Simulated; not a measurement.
# BN: Ge on a B site

What does Ge on a B site do to the electrons of BN (P6_3mc host)? The defect is relaxed in a supercell and its densities are compared with the perfect crystal's.

Program: an electronic-structure code. Level of theory: DFT PBE, scalar-relativistic, plane waves, PAW. These are calculated values, not measurements.

## 1. Starting point

It takes space group P6_3mc (No. 186, hexagonal). The conventional cell has a = 2.554 Å, b = 2.554 Å, c = 4.227 Å, α = 90.00°, β = 90.00°, γ = 120.00°. Around B (site symmetry 3m) lie 4 N at 1.57 to 1.58 Å. Around N (site symmetry 3m) lie 4 B at 1.57 to 1.58 Å.

As a file:

```xyz
48
Lattice="-3.8309 2.2118 -4.2269 3.8309 -2.2118 -4.2269 -3.8309 -6.6353 4.2269" Properties=species:S:1:pos:R:3 pbc="T T T"
B    -1.2770    0.7373   -4.2280
B     2.5539   -1.4745   -4.2280
B    -6.3848   -3.6863   -0.0012
B    -2.5539   -5.8981   -0.0012
B     0.0000   -5.8981   -0.0012
B    -3.8309   -3.6863   -0.0012
B    -1.2770   -3.6863   -0.0012
B    -1.2770   -3.6863   -4.2280
B    -2.5539   -1.4745   -0.0012
B    -2.5539   -1.4745   -4.2280
B     0.0000   -1.4745   -4.2280
B     0.0000   -1.4745   -0.0012
B     1.2770   -0.7373   -6.3414
B     1.2770   -0.7373   -2.1146
B    -3.8309   -5.1608   -2.1146
B    -3.8309   -5.1608    2.1123
B    -5.1079   -2.9490   -2.1146
B    -1.2770   -5.1608   -2.1146
B     1.2770   -5.1608   -2.1146
B    -2.5539   -2.9490   -2.1146
B     0.0000   -2.9490   -2.1146
B    -3.8309   -0.7373   -2.1146
B    -1.2770   -0.7373   -2.1146
B    -1.2770   -0.7373   -6.3414
N    -1.2770    0.7373   -5.8108
N    -1.2770    0.7373   -1.5839
N    -2.5539   -5.8981    2.6429
N    -2.5539   -5.8981   -1.5839
N     0.0000   -5.8981   -1.5839
N    -3.8309   -3.6863   -1.5839
N    -1.2770   -3.6863   -1.5839
N    -5.1079   -1.4745   -1.5839
N    -2.5539   -1.4745   -1.5839
N     1.2770   -3.6863   -1.5839
N     0.0000   -1.4745   -5.8108
N     0.0000   -1.4745   -1.5839
N    -2.5539    1.4745   -3.6973
N     1.2770   -0.7373   -3.6973
N    -3.8309   -5.1608   -3.6973
N    -3.8309   -5.1608    0.5295
N    -1.2770   -5.1608    0.5295
N    -1.2770   -5.1608   -3.6973
N    -2.5539   -2.9490    0.5295
N    -2.5539   -2.9490   -3.6973
N     0.0000   -2.9490   -3.6973
N    -3.8309   -0.7373   -3.6973
N    -1.2770   -0.7373   -3.6973
N     2.5539   -2.9490   -3.6973
```

The runs take a perfect supercell of 48 atoms; the defect goes to fractional position (0.667, 0.334, 0.000).

## 2. The perfect supercell

input.yaml

```yaml
crystal:
  lattice:
    - [-3.830909, 2.211777, -4.226855]
    - [3.830909, -2.211777, -4.226855]
    - [-3.830909, -6.63533, 4.226855]
  atoms:
    - { symbol: B, position: [0.666805, 0.333471, 0.0] }
    - { symbol: B, position: [0.166805, 0.833471, 0.0] }
    - { symbol: B, position: [0.833472, 0.000138, 0.833333] }
    - { symbol: B, position: [0.333472, 0.500138, 0.833333] }
    - { symbol: B, position: [0.000138, 0.666804, 0.666667] }
    - { symbol: B, position: [0.500138, 0.166804, 0.666667] }
    - { symbol: B, position: [0.166805, 0.333471, 0.5] }
    - { symbol: B, position: [0.666805, 0.833471, 0.5] }
    - { symbol: B, position: [0.333472, 0.000138, 0.333333] }
    - { symbol: B, position: [0.833472, 0.500138, 0.333333] }
    - { symbol: B, position: [0.500138, 0.666804, 0.166667] }
    - { symbol: B, position: [0.000138, 0.166804, 0.166667] }
    - { symbol: B, position: [0.583471, 0.916805, 0.0] }
    - { symbol: B, position: [0.083471, 0.416805, 0.0] }
    - { symbol: B, position: [0.750138, 0.583472, 0.833333] }
    - { symbol: B, position: [0.250138, 0.083472, 0.833333] }
    - { symbol: B, position: [0.916804, 0.250138, 0.666667] }
    - { symbol: B, position: [0.416804, 0.750138, 0.666667] }
    - { symbol: B, position: [0.083471, 0.916805, 0.5] }
    - { symbol: B, position: [0.583471, 0.416805, 0.5] }
    - { symbol: B, position: [0.250138, 0.583472, 0.333333] }
    - { symbol: B, position: [0.750138, 0.083472, 0.333333] }
    - { symbol: B, position: [0.416804, 0.250138, 0.166667] }
    - { symbol: B, position: [0.916804, 0.750138, 0.166667] }
    - { symbol: "N", position: [0.854029, 0.520695, 0.0] }
    - { symbol: "N", position: [0.354029, 0.020695, 0.0] }
    - { symbol: "N", position: [0.020696, 0.187362, 0.833333] }
    - { symbol: "N", position: [0.520696, 0.687362, 0.833333] }
    - { symbol: "N", position: [0.187362, 0.854028, 0.666667] }
    - { symbol: "N", position: [0.687362, 0.354028, 0.666667] }
    - { symbol: "N", position: [0.354029, 0.520695, 0.5] }
    - { symbol: "N", position: [0.854029, 0.020695, 0.5] }
    - { symbol: "N", position: [0.520696, 0.187362, 0.333333] }
    - { symbol: "N", position: [0.020696, 0.687362, 0.333333] }
    - { symbol: "N", position: [0.687362, 0.854028, 0.166667] }
    - { symbol: "N", position: [0.187362, 0.354028, 0.166667] }
    - { symbol: "N", position: [0.770695, 0.104029, 0.0] }
    - { symbol: "N", position: [0.270695, 0.604029, 0.0] }
    - { symbol: "N", position: [0.937362, 0.770696, 0.833333] }
    - { symbol: "N", position: [0.437362, 0.270696, 0.833333] }
    - { symbol: "N", position: [0.104028, 0.437362, 0.666667] }
    - { symbol: "N", position: [0.604028, 0.937362, 0.666667] }
    - { symbol: "N", position: [0.270695, 0.104029, 0.5] }
    - { symbol: "N", position: [0.770695, 0.604029, 0.5] }
    - { symbol: "N", position: [0.437362, 0.770696, 0.333333] }
    - { symbol: "N", position: [0.937362, 0.270696, 0.333333] }
    - { symbol: "N", position: [0.604028, 0.437362, 0.166667] }
    - { symbol: "N", position: [0.104028, 0.937362, 0.166667] }
basis:
  ecutwfc: 420
  fft_grid_basis: typed
kpoints:
  mp_grid: { grid: [2, 2, 2] }
hamiltonian:
  xc: pbe
  pseudopotentials: { kind: paw }
scf:
  occupations: { method: gaussian, width: 0.05 }
output:
  forces: true
  stress: false
  eigenvalues: true
  bader: false
  write_density: true
  volumetric_format: npy
```

Started as:

```console
dft run input.yaml --threads 4 --pin off --max-ram 10240MiB --backend cpu --events-out ev --progress --plain --runs-dir out
```

Output, cut to the lines that bear on the results:

```text
Warning: the atoms were moved onto the symmetric positions of the space group found under crystal.symmetry.tolerance 1.0e-5 (fractional; no operation is sought that the atoms, as they stand in a round, miss by more than twice it, and no atom is moved by as much as it), and the run uses [...]
Warning: RAYON_NUM_THREADS=4 ignored (pool sized by the plan → 4); use --threads N
[...]
Pseudopotentials: kind: paw
Pseudopotential: B, paw, valence charge 3, recommended cutoff 420 eV (normal), B.paw
Pseudopotential: N, paw, valence charge 5, recommended cutoff 420 eV (normal), N.paw
Functional definition: PBE
[...]
Crystal: 48 atoms, lattice volume = 286.517 Å³
Basis set: ecut = 420 eV, 5613 PW (Γ), exchange–correlation on 90×90×120 points (8 copies of the dense FFT grid, shifted against one another)
[...]
SCF iter   1: F=—  HF=-13013.786886 eV  |F-HF|=—  |Δ(HF+E_count)|=         —  Δρ=2.78e-3  dr2=1.16e-2  ethr=1.77e-3  ⟨swp⟩=6.0  Hψ=2978  notcnv=0  defer=90
[...]
SCF iter   6: F=-13013.790987 eV  HF=-13013.790987 eV  |F-HF|=2.11e-9  |Δ(HF+E_count)|=   4.74e-8  Δρ=9.18e-7  dr2=1.61e-9  ethr=2.34e-11  ⟨swp⟩=8.0  Hψ=2031  notcnv=0
[...]
SCF converged after 6 iterations
Free energy (F): -13013.790987 eV
[...]
E sigma→0 (E₀):  -13013.790987 eV
Fermi energy:    13.774957 eV
[...]
--- Forces (eV/Å), atoms counted from 1 ---
  atom   1  B     -0.00120094     0.00069336     0.01582910
  atom   2  B     -0.00120094     0.00069336     0.01582910
  atom   3  B     -0.00120094     0.00069336     0.01582910
  atom   4  B     -0.00120094     0.00069336     0.01582910
  atom   5  B     -0.00120094     0.00069336     0.01582910
  atom   6  B     -0.00120094     0.00069336     0.01582910
  atom   7  B     -0.00120094     0.00069336     0.01582910
  atom   8  B     -0.00120094     0.00069336     0.01582910
[...]
--- Band table (eV; the first three rows and the last of 5) ---
[...]
```

Run time: 3.2 s. Hardware: 4 threads of Intel Xeon Platinum 8488C (Sapphire Rapids), shared host; peak memory 1.2 GiB.

## 3. Relaxing the defect cell

Atoms within 3.2 Å of the site are nudged at random by about 0.03 Å, and the nearest get small starting moments, so that symmetry and spin can break.

input.yaml

```yaml
crystal:
  lattice:
    - [-3.830909, 2.211777, -4.226855]
    - [3.830909, -2.211777, -4.226855]
    - [-3.830909, -6.63533, 4.226855]
  atoms:
    - { symbol: Ge, position: [0.6708457211, 0.3414228981, -0.0006910426], spin: 0.5 }
    - { symbol: B, position: [0.166805, 0.833471, 0.0] }
    - { symbol: B, position: [0.833230282, 0.0062922547, 0.8341815285] }
    - { symbol: B, position: [0.3300845695, 0.4976971131, 0.8340850604] }
    - { symbol: B, position: [0.000138, 0.666804, 0.666667] }
    - { symbol: B, position: [0.5068092629, 0.1649736537, 0.6635482289] }
    - { symbol: B, position: [0.166805, 0.333471, 0.5] }
    - { symbol: B, position: [0.666805, 0.833471, 0.5] }
    - { symbol: B, position: [0.333472, 0.000138, 0.333333] }
    - { symbol: B, position: [0.8392135188, 0.4928683068, 0.3250821321] }
    - { symbol: B, position: [0.4995944963, 0.6698512722, 0.167115029] }
    - { symbol: B, position: [0.0003215942, 0.1596276607, 0.1656214037] }
    - { symbol: B, position: [0.587097605, 0.9159746533, 0.0047961877] }
    - { symbol: B, position: [0.0875566909, 0.4233260621, -0.006931806] }
    - { symbol: B, position: [0.7472661987, 0.5747501274, 0.8320206982] }
    - { symbol: B, position: [0.2468772621, 0.0969372789, 0.8341558534] }
    - { symbol: B, position: [0.916804, 0.250138, 0.666667] }
    - { symbol: B, position: [0.416804, 0.750138, 0.666667] }
    - { symbol: B, position: [0.083471, 0.916805, 0.5] }
    - { symbol: B, position: [0.583471, 0.416805, 0.5] }
    - { symbol: B, position: [0.250138, 0.583472, 0.333333] }
    - { symbol: B, position: [0.750138, 0.083472, 0.333333] }
    - { symbol: B, position: [0.4303939571, 0.2612619423, 0.1743436049] }
    - { symbol: B, position: [0.9079375802, 0.7488475228, 0.1607820261] }
    - { symbol: "N", position: [0.8457579525, 0.5230626482, 0.0007810845], spin: 0.5 }
    - { symbol: "N", position: [0.3521989272, 0.0229094172, -0.0052142137] }
    - { symbol: "N", position: [0.0218795078, 0.1799572486, 0.8344577769] }
    - { symbol: "N", position: [0.5165020594, 0.6851481573, 0.8303673784] }
    - { symbol: "N", position: [0.187362, 0.854028, 0.666667] }
    - { symbol: "N", position: [0.6972778543, 0.3577329952, 0.669760163] }
    - { symbol: "N", position: [0.354029, 0.520695, 0.5] }
    - { symbol: "N", position: [0.854029, 0.020695, 0.5] }
    - { symbol: "N", position: [0.520696, 0.187362, 0.333333] }
    - { symbol: "N", position: [0.011881981, 0.6849071099, 0.3312361497] }
    - { symbol: "N", position: [0.687362, 0.854028, 0.166667] }
    - { symbol: "N", position: [0.187362, 0.354028, 0.166667] }
    - { symbol: "N", position: [0.7663872135, 0.0997050225, -0.0064333235], spin: 0.5 }
    - { symbol: "N", position: [0.2780777101, 0.607054269, 0.0055024293] }
    - { symbol: "N", position: [0.937362, 0.770696, 0.833333] }
    - { symbol: "N", position: [0.4442419532, 0.2710821047, 0.8325354553], spin: 0.5 }
    - { symbol: "N", position: [0.104028, 0.437362, 0.666667] }
    - { symbol: "N", position: [0.6074264605, 0.9406616044, 0.6752135021] }
    - { symbol: "N", position: [0.270695, 0.104029, 0.5] }
    - { symbol: "N", position: [0.770695, 0.604029, 0.5] }
    - { symbol: "N", position: [0.437362, 0.770696, 0.333333] }
    - { symbol: "N", position: [0.9404647971, 0.278890507, 0.3322901801] }
    - { symbol: "N", position: [0.6038770514, 0.4394392719, 0.1635261959], spin: 0.5 }
    - { symbol: "N", position: [0.104028, 0.937362, 0.166667] }
magnetization:
  spin_polarized: true
basis:
  ecutwfc: 420
  fft_grid_basis: typed
kpoints:
  mp_grid: { grid: [2, 2, 2] }
hamiltonian:
  xc: pbe
  pseudopotentials: { kind: paw }
scf:
  occupations: { method: gaussian, width: 0.05 }
output:
  forces: true
  stress: false
  eigenvalues: false
  bader: false
  write_density: false
  volumetric_format: npy
  populations: true
relax:
  adjacent_minimum: "off"
  max_steps: 30
  f_tol: 0.05
```

Started as:

```console
dft run input.yaml --threads 4 --pin off --max-ram 10240MiB --backend cpu --events-out ev --progress --plain --runs-dir out
```

Output:

```text
settings of this run that can trade accuracy for cost: output.eigenvalues: false. Do not mix this run's numbers with those of runs without the same settings; the input reference describes each key
Warning: RAYON_NUM_THREADS=4 ignored (pool sized by the plan → 4); use --threads N
Engine: dft, x86_64-unknown-linux-gnu
[... 1 set-up line as earlier in the session ...]
Pseudopotential: Ge, paw, valence charge 14, recommended cutoff 420 eV (normal), Ge.paw
[... 3 set-up lines as earlier in the session ...]
  parameter kappa = 0.804
  parameter beta = 0.06672455060314922
  exchange = pbe_x(kappa = kappa, mu = beta*pi^2/3)
  correlation = pbe_c(beta = beta)
Crystal: 48 atoms, lattice volume = 286.517 Å³
Basis set: ecut = 420 eV, 5613 PW (Γ), exchange–correlation on 90×90×120 points (8 copies of the dense FFT grid, shifted against one another)
Bands: 151, of which v1, the nominal top of the filled ones, is band 102 counted from 1 (101 counted from 0)
Symmetry: 1 space group operations
Space group: P1 (ITA 1), of the structure as read, at distance tolerance 6.6e-5 Å
Magnetic group: BNS 1.1 (UNI 1), of the structure as read, at distance tolerance 6.6e-5 Å
k-points: 8
Non-local potential: Ge, projectors of the file, l = 0: 2, l = 1: 2, l = 2: 3, l = 3: 1
Non-local potential: B, projectors of the file, l = 0: 2, l = 1: 2, l = 2: 1
Non-local potential: N, projectors of the file, l = 0: 2, l = 1: 2, l = 2: 1
PAW form: soft (Blöchl's): semilocal exchange-correlation on the pseudo side does not see the compensation charge
PAW one-centre angular grid: Ge, 590 points (default); XC on 64 Gauss nodes
PAW one-centre angular grid: B, 110 points (default); XC on 64 Gauss nodes
PAW one-centre angular grid: N, 110 points (default); XC on 64 Gauss nodes
Initial density: superposition of atomic densities (chi_scale 0.1, normalization cell, long waves kept (reshape's long-wave potential 0.24 eV rms))
Starting moments: Σ|m| = 2.5 μB on 5 of 48 sites
Initial wavefunctions: pseudopotential atomic-orbital guess
Functional: x = pbe(κ = 0.804, μ = 0.2195149727645171), c = pbe(β = 0.06672455060314922)
SCF iter   1: F=—  HF=-17153.453796 eV  |F-HF|=—  |Δ(HF+E_count)|=         —  Δρ=8.45e-2 (↑7.04e-2 ↓8.45e-2)  dr2=5.37e1  dr2_m=9.94e-1  M=0.051 μB ∫|m|=0.346 μB  β_m=0.30  ethr=3.10e-3  ⟨swp⟩=6.0  Hψ=9907  notcnv=0  defer=374
preconditioner: auto → Resta (q_TF=auto, 2.576 Å⁻¹)  ε∞=3.9  [insulator: Δε(μ)=0.063 eV  Ē_g=18.039 eV  σ=0.050 eV  W_gap=0.62  n_scr=86 (ndim 8)  ℏωp=30.5 eV  f_vac=0.000  D(μ)=2.16/eV (n_scr^D=10)  ε∞_Penn≈3.9]
spin=Collinear: Resta preconditioning applied to the charge; magnetization (m = ρ↑ − ρ↓) channel mixes plain (no charge-response kernel on spin).
SCF iter   2: F=—  HF=-17141.863197 eV  |F-HF|=—  |Δ(HF+E_count)|=    1.16e1  Δρ=5.22e-2 (↑4.35e-2 ↓5.22e-2)  dr2=1.90e1  dr2_m=5.09e-1  M=0.000 μB ∫|m|=0.281 μB  β_m=0.30  ethr=3.10e-3  ⟨swp⟩=2.1  Hψ=4489  notcnv=0  defer=688
SCF iter   3: F=—  HF=-17136.665662 eV  |F-HF|=—  |Δ(HF+E_count)|=    5.20e0  Δρ=2.23e-2 (↑2.23e-2 ↓2.20e-2)  dr2=2.61e0  dr2_m=2.61e-1  M=0.000 μB ∫|m|=0.226 μB  β_m=0.30  ethr=3.10e-3  ⟨swp⟩=3.1  Hψ=3554  notcnv=0  defer=688
SCF iter   4: F=—  HF=-17136.172479 eV  |F-HF|=—  |Δ(HF+E_count)|=   4.93e-1  Δρ=8.17e-3 (↑8.17e-3 ↓7.28e-3)  dr2=4.58e-2  dr2_m=1.35e-1  M=0.000 μB ∫|m|=0.169 μB  β_m=0.30  ethr=1.29e-3  ⟨swp⟩=3.4  Hψ=4467  notcnv=0  defer=683
SCF iter   5: F=—  HF=-17136.209835 eV  |F-HF|=—  |Δ(HF+E_count)|=   3.74e-2  Δρ=5.83e-3 (↑5.83e-3 ↓5.36e-3)  dr2=2.01e-2  dr2_m=7.04e-2  M=0.000 μB ∫|m|=0.132 μB  β_m=0.30  ethr=2.26e-5  ⟨swp⟩=1.8  Hψ=2611  notcnv=0  defer=683
SCF iter   6: F=—  HF=-17136.239659 eV  |F-HF|=—  |Δ(HF+E_count)|=   2.98e-2  Δρ=3.82e-3 (↑3.82e-3 ↓3.81e-3)  dr2=2.21e-3  dr2_m=3.70e-2  M=0.000 μB ∫|m|=0.102 μB  β_m=0.30  ethr=9.90e-6  ⟨swp⟩=2.0  Hψ=3466  notcnv=0  defer=683
[... 116 lines left out ...]
    - { symbol: B, position: [0.08256449665350163, 0.9180510761654407, 0.498707433535136] }
    - { symbol: B, position: [0.5835367158339201, 0.4190196544720488, 0.5006292099210496] }
    - { symbol: B, position: [0.24866639001744084, 0.5854631395616285, 0.3340315109426883] }
    - { symbol: B, position: [0.7497194827916267, 0.08512912608045642, 0.33405407045347146] }
    - { symbol: B, position: [0.41342753890935036, 0.25175954488796365, 0.17140189431089253] }
    - { symbol: B, position: [0.9251284104651656, 0.7637046177153521, 0.1698023247356134] }
    - { symbol: N, position: [0.8766984689223856, 0.5568710884831629, -0.0005453964944589079] }
    - { symbol: N, position: [0.3568328150228359, 0.02384606183469795, -0.00030778116690489965] }
    - { symbol: N, position: [0.016938461233956426, 0.18916618371988636, 0.8335358053422721] }
    - { symbol: N, position: [0.5167946053484741, 0.6823528092082852, 0.829317592238735] }
    - { symbol: N, position: [0.18514372613297794, 0.852409523101842, 0.6638118572957803] }
    - { symbol: N, position: [0.6859118399312951, 0.354148283158931, 0.6664261685824602] }
    - { symbol: N, position: [0.35224888106959173, 0.5202702486702695, 0.49911290819319687] }
    - { symbol: N, position: [0.852784185750038, 0.020779321132667422, 0.5002061685065947] }
    - { symbol: N, position: [0.5208862776573944, 0.1882103006980235, 0.3355744400589288] }
    - { symbol: N, position: [0.019012167750892955, 0.6873474629186509, 0.332861442552016] }
    - { symbol: N, position: [0.6870801996953635, 0.8526653998897857, 0.16995149730550546] }
    - { symbol: N, position: [0.1828039507241586, 0.35527628155787705, 0.16577685088918453] }
    - { symbol: N, position: [0.7865440786667599, 0.05587895511466823, -0.0005577316725920711] }
    - { symbol: N, position: [0.27668110017612835, 0.6055356186440597, -0.0003265460450527641] }
    - { symbol: N, position: [0.9436105746048635, 0.7695193742565085, 0.8272871211390664] }
    - { symbol: N, position: [0.40932783463862277, 0.2628121783118898, 0.81349581164662] }
    - { symbol: N, position: [0.09877511636769054, 0.437304599977991, 0.663051520598031] }
    - { symbol: N, position: [0.6025119122402077, 0.9370210736479527, 0.6667275388958586] }
    - { symbol: N, position: [0.2676755523183549, 0.10337774696378814, 0.496828078752624] }
    - { symbol: N, position: [0.7706616444256262, 0.606277226642608, 0.5026985051055162] }
    - { symbol: N, position: [0.43521655249265256, 0.7741198168609917, 0.3363763741727441] }
    - { symbol: N, position: [0.9352964725771612, 0.2699085661051638, 0.3326036461684091] }
    - { symbol: N, position: [0.5948017735226616, 0.44955032052516564, 0.1866388000159886] }
    - { symbol: N, position: [0.11581189555557891, 0.9418514403817568, 0.1719912571679119] }
--- Löwdin populations: 48 sites ---
  site symbol       q [e]    m [muB]
     0     Ge     12.7782    -0.0957
     1      B      2.6727    -0.0007
     2      B      2.7120    -0.0019
     3      B      2.7013    -0.0006
     4      B      2.6974    -0.0023
     5      B      2.7065    -0.0015
     6      B      2.6833     0.0002
     7      B      2.6834     0.0003
     8      B      2.6974    -0.0023
     9      B      2.7076    -0.0023
    10      B      2.7015    -0.0005
    11      B      2.7130    -0.0029
    12      B      2.7082    -0.0083
    13      B      2.7022    -0.0008
    14      B      2.7010    -0.0055
    15      B      2.6970    -0.0014
    16      B      2.6860     0.0000
    17      B      2.6863     0.0001
    18      B      2.6853    -0.0005
    19      B      2.6852    -0.0003
    20      B      2.6860    -0.0000
    21      B      2.6863     0.0001
    22      B      2.6977    -0.0020
    23      B      2.7010    -0.0052
    24      N      5.3884    -0.0271
    25      N      5.3222    -0.0040
    26      N      5.2912    -0.0001
    27      N      5.2914    -0.0013
    28      N      5.2873    -0.0001
    29      N      5.2923    -0.0014
    30      N      5.2895    -0.0004
    31      N      5.2895    -0.0005
    32      N      5.2873    -0.0001
    33      N      5.2919    -0.0013
    34      N      5.2917    -0.0014
    35      N      5.2906    -0.0002
    36      N      5.3965    -0.0414
    37      N      5.2951    -0.0002
    38      N      5.2797    -0.0020
    39      N      5.3975    -0.0061
    40      N      5.2875    -0.0013
    41      N      5.2930    -0.0006
    42      N      5.2857    -0.0005
    43      N      5.2858    -0.0006
    44      N      5.2874    -0.0014
    45      N      5.2929    -0.0007
    46      N      5.3967    -0.0085
    47      N      5.2801    -0.0019
  spilling = 0.004099 (of n_electrons = 203.000000)
settings of this run that can trade accuracy for cost: output.eigenvalues: false. Do not mix this run's numbers with those of runs without the same settings; the input reference describes each key
```

Wall time 2.4 min (4 threads of Intel Xeon Platinum 8488C (Sapphire Rapids), shared host); peak memory 1.6 GiB.

```tsv
step	energy from step 1 (eV)	largest force component (eV/Å)
1	0.000	18.496
2	-5.978	6.417
3	-7.349	0.252
4	-7.369	0.601
5	-7.386	0.349
6	-7.395	0.360
7	-7.120	1.605
8	-7.404	0.175
9	-7.408	0.140
10	-7.371	0.619
11	-7.411	0.097
12	-7.410	0.133
13	-7.413	0.027
```

(Part 1 of 4 ends here.)
